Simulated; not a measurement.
# Pt: a listed cell, distorted in several ways

A set of self-consistent runs on Pt under random distortions, further strains and shifts, swapped elements, distortions that keep the symmetry, to map its energy surface near the listed cell.

Computed with an electronic-structure code (DFT PBE, scalar-relativistic, plane waves, PAW, unless a step's input says otherwise).

## 1. The starting structure

It takes space group Im-3m (No. 229, cubic). Conventional cell: a = 3.168 Å, b = 3.168 Å, c = 3.168 Å, α = 90.00°, β = 90.00°, γ = 90.00°. Around Pt (site symmetry m-3m) lie 8 Pt at 2.74 Å.

As a file:

```
Pt
1.0
    -1.58422    1.58422    1.58422
     1.58422   -1.58422    1.58422
     1.58422    1.58422   -1.58422
Pt
1
Direct
  0.00000 0.00000 0.00000
```

The structure comes from the Materials Project (structure only).

## 2. One element swapped, cell strained: Pt → Au, first probe

What differs from the listed cell: Au takes all sites of Pt, and lengths are scaled by 1.000 as a first guess of the size; strain xx, yy, zz, yz, xz, xy = +4.0, +4.0, +4.0, +0.0, +0.0, +0.0 %.

The input, input.yaml:

```yaml
crystal:
  lattice:
    - [-1.6480957504, 1.6480957504, 1.6480957504]
    - [1.6480957504, -1.6480957504, 1.6480957504]
    - [1.6480957504, 1.6480957504, -1.6480957504]
  atoms:
    - { symbol: Au, position: [0.0, 0.0, 0.0] }
basis:
  ecutwfc: 420
kpoints:
  mp_grid: { grid: [8, 8, 8] }
hamiltonian:
  xc: pbe
scf:
  occupations: { method: gaussian, width: 0.1 }
output:
  forces: true
  stress: true
  eigenvalues: true
```

Started as:

```
> dft run input.yaml --threads 1 --pin off --max-ram 1331MiB --backend cpu --events-out ev --progress --plain --runs-dir out
```

Log, shortened:

```text
[...]
SCF converged after 6 iterations
Free energy (F): -13149.269708 eV
[...]
E sigma→0 (E₀):  -13149.266066 eV
Entropy (-TS):   -0.007284 eV (-7.284 meV/atom)
Fermi energy:    19.507040 eV
[...]
--- Forces (eV/Å), atoms counted from 1 ---
  atom   1  Au    -0.00000000     0.00000000     0.00000000
[...]
--- Stress (GPa, compression-positive) ---
        0.780126      -0.000000       0.000000
        0.000000       0.780126      -0.000000
       -0.000000       0.000000       0.780126
  P = ⅓ Tr σ = 0.7801 GPa (7.801 kbar)
--- Band table (eV; the first three rows and the last of 29) ---
  k-point 0: bands = ["-86.0272", "-37.3842", "-37.3842", "-37.3842", "9.9585", "14.6821", "14.6821", "14.6821", "16.4747", "16.4747", "35.7568", "35.7568", "35.7568", "42.7563"]
[...]
```

Wall time 1.4 s (1 thread of an x86-64 CPU, shared host); peak memory 0.28 GiB.

## 3. Substitution of an element, cell strained: Pt → Au

Changes to input.yaml since step 2:

```diff
@@ -10,3 +10,3 @@
 kpoints:
-  mp_grid: { grid: [8, 8, 8] }
+  mp_grid: { grid: [18, 18, 18] }
 hamiltonian:
```

Started as:

```
> dft run input.yaml --threads 1 --pin off --max-ram 1331MiB --backend cpu --events-out ev --progress --plain --runs-dir out
```

Log, shortened:

```text
Warning: RAYON_NUM_THREADS=1 ignored (pool sized by the plan → 1); use --threads N
[...]
Pseudopotentials: kind: paw
Pseudopotential: Au, paw, valence charge 19, recommended cutoff 420 eV (normal), Au.paw
Functional definition: PBE
[...]
Crystal: 1 atoms, lattice volume = 17.906 Å³
Basis set: ecut = 420 eV, 369 PW (Γ), exchange–correlation on 40×40×40 points (8 copies of the dense FFT grid, shifted against one another)
Bands: 14, of which v1, the nominal top of the filled ones, is band 10 counted from 1 (9 counted from 0)
Symmetry: 48 space group operations
Space group: Im-3m (ITA 229), of the structure as read, at distance tolerance 2.6e-5 Å
k-points: 195 of 5832
[...]
SCF iter   1: F=—  HF=-13149.308244 eV  |F-HF|=—  |Δ(HF+E_count)|=         —  Δρ=2.03e-3  dr2=1.49e-4  ethr=1.77e-3  ⟨swp⟩=4.5  Hψ=13619  notcnv=0
[...]
SCF iter   6: F=-13149.308695 eV  HF=-13149.308695 eV  |F-HF|=1.46e-11  |Δ(HF+E_count)|=  2.06e-10  Δρ=5.17e-7  dr2=1.76e-11  ethr=1.46e-12  ⟨swp⟩=2.2  Hψ=8294  notcnv=0
[...]
SCF converged after 6 iterations
Free energy (F): -13149.308695 eV
[...]
E sigma→0 (E₀):  -13149.308342 eV
Entropy (-TS):   -0.000707 eV (-0.707 meV/atom)
Fermi energy:    19.367986 eV
[...]
--- Forces (eV/Å), atoms counted from 1 ---
  atom   1  Au    -0.00000000     0.00000000     0.00000000
[...]
--- Stress (GPa, compression-positive) ---
        0.660441      -0.000000      -0.000000
       -0.000000       0.660441      -0.000000
       -0.000000      -0.000000       0.660441
  P = ⅓ Tr σ = 0.6604 GPa (6.604 kbar)
--- Band table (eV; the first three rows and the last of 195) ---
  k-point 0: bands = ["-86.0014", "-37.3610", "-37.3610", "-37.3610", "9.9598", "14.6968", "14.6968", "14.6968", "16.4888", "16.4888", "35.7560", "35.7560", "35.7560", "42.7611"]
[...]
```

Run time: 4.5 s. Hardware: 1 thread of an x86-64 CPU, shared host; peak memory 0.33 GiB.

## 4. A distortion that keeps the symmetry

What differs from the listed cell: strain xx, yy, zz, yz, xz, xy = +0.3, +0.3, +0.3, +0.0, +0.0, +0.0 %.

The input, input.yaml:

```yaml
crystal:
  lattice:
    - [-1.5888776068, 1.5888776068, 1.5888776068]
    - [1.5888776068, -1.5888776068, 1.5888776068]
    - [1.5888776068, 1.5888776068, -1.5888776068]
  atoms:
    - { symbol: Pt, position: [0.0, 0.0, 0.0] }
basis:
  ecutwfc: 420
kpoints:
  mp_grid: { grid: [18, 18, 18] }
hamiltonian:
  xc: pbe
scf:
  occupations: { method: gaussian, width: 0.1 }
output:
  forces: true
  stress: true
  eigenvalues: true
```

Started as:

```
> dft run input.yaml --threads 1 --pin off --max-ram 1331MiB --backend cpu --events-out ev --progress --plain --runs-dir out
```

Log, shortened:

```text
Warning: RAYON_NUM_THREADS=1 ignored (pool sized by the plan → 1); use --threads N
[...]
[... 1 set-up line as earlier in the session ...]
Pseudopotential: Pt, paw, valence charge 18, recommended cutoff 420 eV (normal), Pt.paw
[... 1 set-up line as earlier in the session ...]
[...]
Crystal: 1 atoms, lattice volume = 16.045 Å³
Basis set: ecut = 420 eV, 321 PW (Γ), exchange–correlation on 40×40×40 points (8 copies of the dense FFT grid, shifted against one another)
Bands: 13, of which v1, the nominal top of the filled ones, is band 9 counted from 1 (8 counted from 0)
[... 1 set-up line as earlier in the session ...]
Space group: Im-3m (ITA 229), of the structure as read, at distance tolerance 2.5e-5 Å
k-points: 195 of 5832
[...]
SCF iter   1: F=—  HF=-12522.922048 eV  |F-HF|=—  |Δ(HF+E_count)|=         —  Δρ=3.63e-3  dr2=6.17e-4  ethr=1.77e-3  ⟨swp⟩=5.0  Hψ=13766  notcnv=0
[...]
SCF iter   6: F=-12522.922733 eV  HF=-12522.922733 eV  |F-HF|=2.36e-11  |Δ(HF+E_count)|=  3.27e-10  Δρ=8.02e-7  dr2=6.11e-11  ethr=9.64e-12  ⟨swp⟩=1.7  Hψ=8250  notcnv=0
[...]
SCF converged after 6 iterations
Free energy (F): -12522.922733 eV
[...]
E sigma→0 (E₀):  -12522.920953 eV
Entropy (-TS):   -0.003560 eV (-3.560 meV/atom)
Fermi energy:    21.389447 eV
[...]
--- Forces (eV/Å), atoms counted from 1 ---
  atom   1  Pt    -0.00000000     0.00000000    -0.00000000
[...]
--- Stress (GPa, compression-positive) ---
       -3.261454      -0.000000       0.000000
        0.000000      -3.261454      -0.000000
       -0.000000       0.000000      -3.261454
  P = ⅓ Tr σ = -3.2615 GPa (-32.615 kbar)
--- Band table (eV; the first three rows and the last of 195) ---
  k-point 0: bands = ["-76.6908", "-30.7211", "-30.7211", "-30.7211", "11.9974", "17.9409", "17.9409", "17.9409", "20.3743", "20.3743", "38.4173", "38.4173", "38.4173"]
[...]
```

It took 4.5 s on 1 thread of an x86-64 CPU, shared host; peak memory 0.32 GiB.

## 5. A random distortion, cell strained

The change: strain xx, yy, zz, yz, xz, xy = +3.9, +2.1, +3.1, +0.3, +2.0, -1.0 %.

The input, input.yaml:

```yaml
crystal:
  lattice:
    - [-1.6301306956, 1.6380676378, 1.607508034]
    - [1.6934994956, -1.6270097822, 1.6598189784]
    - [1.5996503028, 1.5965293894, -1.5964501784]
  atoms:
    - { symbol: Pt, position: [0.0, 0.0, 0.0] }
basis:
  ecutwfc: 420
kpoints:
  mp_grid: { grid: [16, 16, 16] }
hamiltonian:
  xc: pbe
scf:
  occupations: { method: gaussian, width: 0.1 }
output:
  forces: true
  stress: true
  eigenvalues: true
```

Started as:

```
> dft run input.yaml --threads 1 --pin off --max-ram 1331MiB --backend cpu --events-out ev --progress --plain --runs-dir out
```

Log, shortened:

```text
Warning: RAYON_NUM_THREADS=1 ignored (pool sized by the plan → 1); use --threads N
[...]
[... 3 set-up lines as earlier in the session ...]
[...]
Crystal: 1 atoms, lattice volume = 17.394 Å³
Basis set: ecut = 420 eV, 339 PW (Γ), exchange–correlation on 40×40×40 points (8 copies of the dense FFT grid, shifted against one another)
Bands: 13, of which v1, the nominal top of the filled ones, is band 9 counted from 1 (8 counted from 0)
Symmetry: 2 space group operations
Space group: P-1 (ITA 2), of the structure as read, at distance tolerance 2.6e-5 Å
k-points: 2052 of 4096
[...]
SCF iter   1: F=—  HF=-12522.810708 eV  |F-HF|=—  |Δ(HF+E_count)|=         —  Δρ=3.98e-3  dr2=9.15e-4  ethr=1.77e-3  ⟨swp⟩=5.0  Hψ=143037  notcnv=0
[...]
SCF iter   6: F=-12522.811201 eV  HF=-12522.811201 eV  |F-HF|=4.26e-10  |Δ(HF+E_count)|=   6.79e-9  Δρ=3.16e-6  dr2=9.11e-10  ethr=1.80e-10  ⟨swp⟩=2.1  Hψ=94132  notcnv=0
[...]
SCF converged after 6 iterations
Free energy (F): -12522.811201 eV
[...]
E sigma→0 (E₀):  -12522.806853 eV
Entropy (-TS):   -0.008697 eV (-8.697 meV/atom)
Fermi energy:    19.156702 eV
[...]
--- Forces (eV/Å), atoms counted from 1 ---
  atom   1  Pt     0.00000000     0.00000000     0.00000000
[...]
--- Stress (GPa, compression-positive) ---
      -16.235907       1.751485      -3.336732
        1.751485     -17.411588      -1.086869
       -3.336732      -1.086869     -16.855432
  P = ⅓ Tr σ = -16.8343 GPa (-168.343 kbar)
--- Band table (eV; the first three rows and the last of 2052) ---
  k-point 0: bands = ["-78.6748", "-32.7470", "-32.7432", "-32.7369", "10.5667", "15.8425", "16.0922", "16.4195", "18.2389", "18.3618", "35.7031", "36.3250", "36.4405"]
[...]
```

It took 49 s on 1 thread of an x86-64 CPU, shared host; peak memory 0.72 GiB.

## 6. A change within a subgroup

Against the listed cell: strain xx, yy, zz, yz, xz, xy = +3.7, +2.2, +3.7, +0.0, +0.0, +0.0 %.

The input, input.yaml:

```yaml
crystal:
  lattice:
    - [-1.6433747748, 1.6196114748, 1.6433747748]
    - [1.6433747748, -1.6196114748, 1.6433747748]
    - [1.6433747748, 1.6196114748, -1.6433747748]
  atoms:
    - { symbol: Pt, position: [0.0, 0.0, 0.0] }
basis:
  ecutwfc: 420
kpoints:
  mp_grid: { grid: [16, 16, 16] }
hamiltonian:
  xc: pbe
scf:
  occupations: { method: gaussian, width: 0.1 }
output:
  forces: true
  stress: true
  eigenvalues: true
  populations: true
```

Started as:

```
> dft run input.yaml --threads 1 --pin off --max-ram 1331MiB --backend cpu --events-out ev --progress --plain --runs-dir out
```

Log, shortened:

```text
Warning: RAYON_NUM_THREADS=1 ignored (pool sized by the plan → 1); use --threads N
[...]
[... 3 set-up lines as earlier in the session ...]
[...]
Crystal: 1 atoms, lattice volume = 17.496 Å³
Basis set: ecut = 420 eV, 353 PW (Γ), exchange–correlation on 40×40×40 points (8 copies of the dense FFT grid, shifted against one another)
Bands: 13, of which v1, the nominal top of the filled ones, is band 9 counted from 1 (8 counted from 0)
Symmetry: 16 space group operations
Space group: I4/mmm (ITA 139), of the structure as read, at distance tolerance 2.6e-5 Å
k-points: 349 of 4096
[...]
SCF iter   1: F=—  HF=-12522.808158 eV  |F-HF|=—  |Δ(HF+E_count)|=         —  Δρ=3.42e-3  dr2=6.66e-4  ethr=1.77e-3  ⟨swp⟩=4.9  Hψ=24090  notcnv=0
[...]
SCF iter   6: F=-12522.808721 eV  HF=-12522.808721 eV  |F-HF|=1.09e-10  |Δ(HF+E_count)|=  8.15e-10  Δρ=1.45e-6  dr2=1.84e-10  ethr=4.56e-11  ⟨swp⟩=2.0  Hψ=14532  notcnv=0
[...]
SCF converged after 6 iterations
Free energy (F): -12522.808721 eV
[...]
E sigma→0 (E₀):  -12522.803875 eV
Entropy (-TS):   -0.009691 eV (-9.691 meV/atom)
Fermi energy:    19.006504 eV
[...]
--- Forces (eV/Å), atoms counted from 1 ---
  atom   1  Pt     0.00000000     0.00000000     0.00000000
[...]
--- Stress (GPa, compression-positive) ---
      -17.703550       0.000000       0.000000
        0.000000     -18.728853       0.000000
        0.000000       0.000000     -17.703550
  P = ⅓ Tr σ = -18.0453 GPa (-180.453 kbar)
--- Band table (eV; the first three rows and the last of 349) ---
  k-point 0: bands = ["-78.8181", "-32.8897", "-32.8880", "-32.8880", "10.4681", "15.9291", "16.0354", "16.0354", "18.0666", "18.1980", "35.9219", "35.9219", "36.1850"]
[...]
--- Löwdin populations: 1 site ---
  site symbol       q [e]
     0     Pt     17.8707
  spilling = 0.007183 (of n_electrons = 18.000000)
```

It took 9.9 s on 1 thread of an x86-64 CPU, shared host; peak memory 0.36 GiB.

Site by site:

```tsv
atom	Löwdin electrons
Pt1	17.87
```

(Part 1 of 2 ends here.)
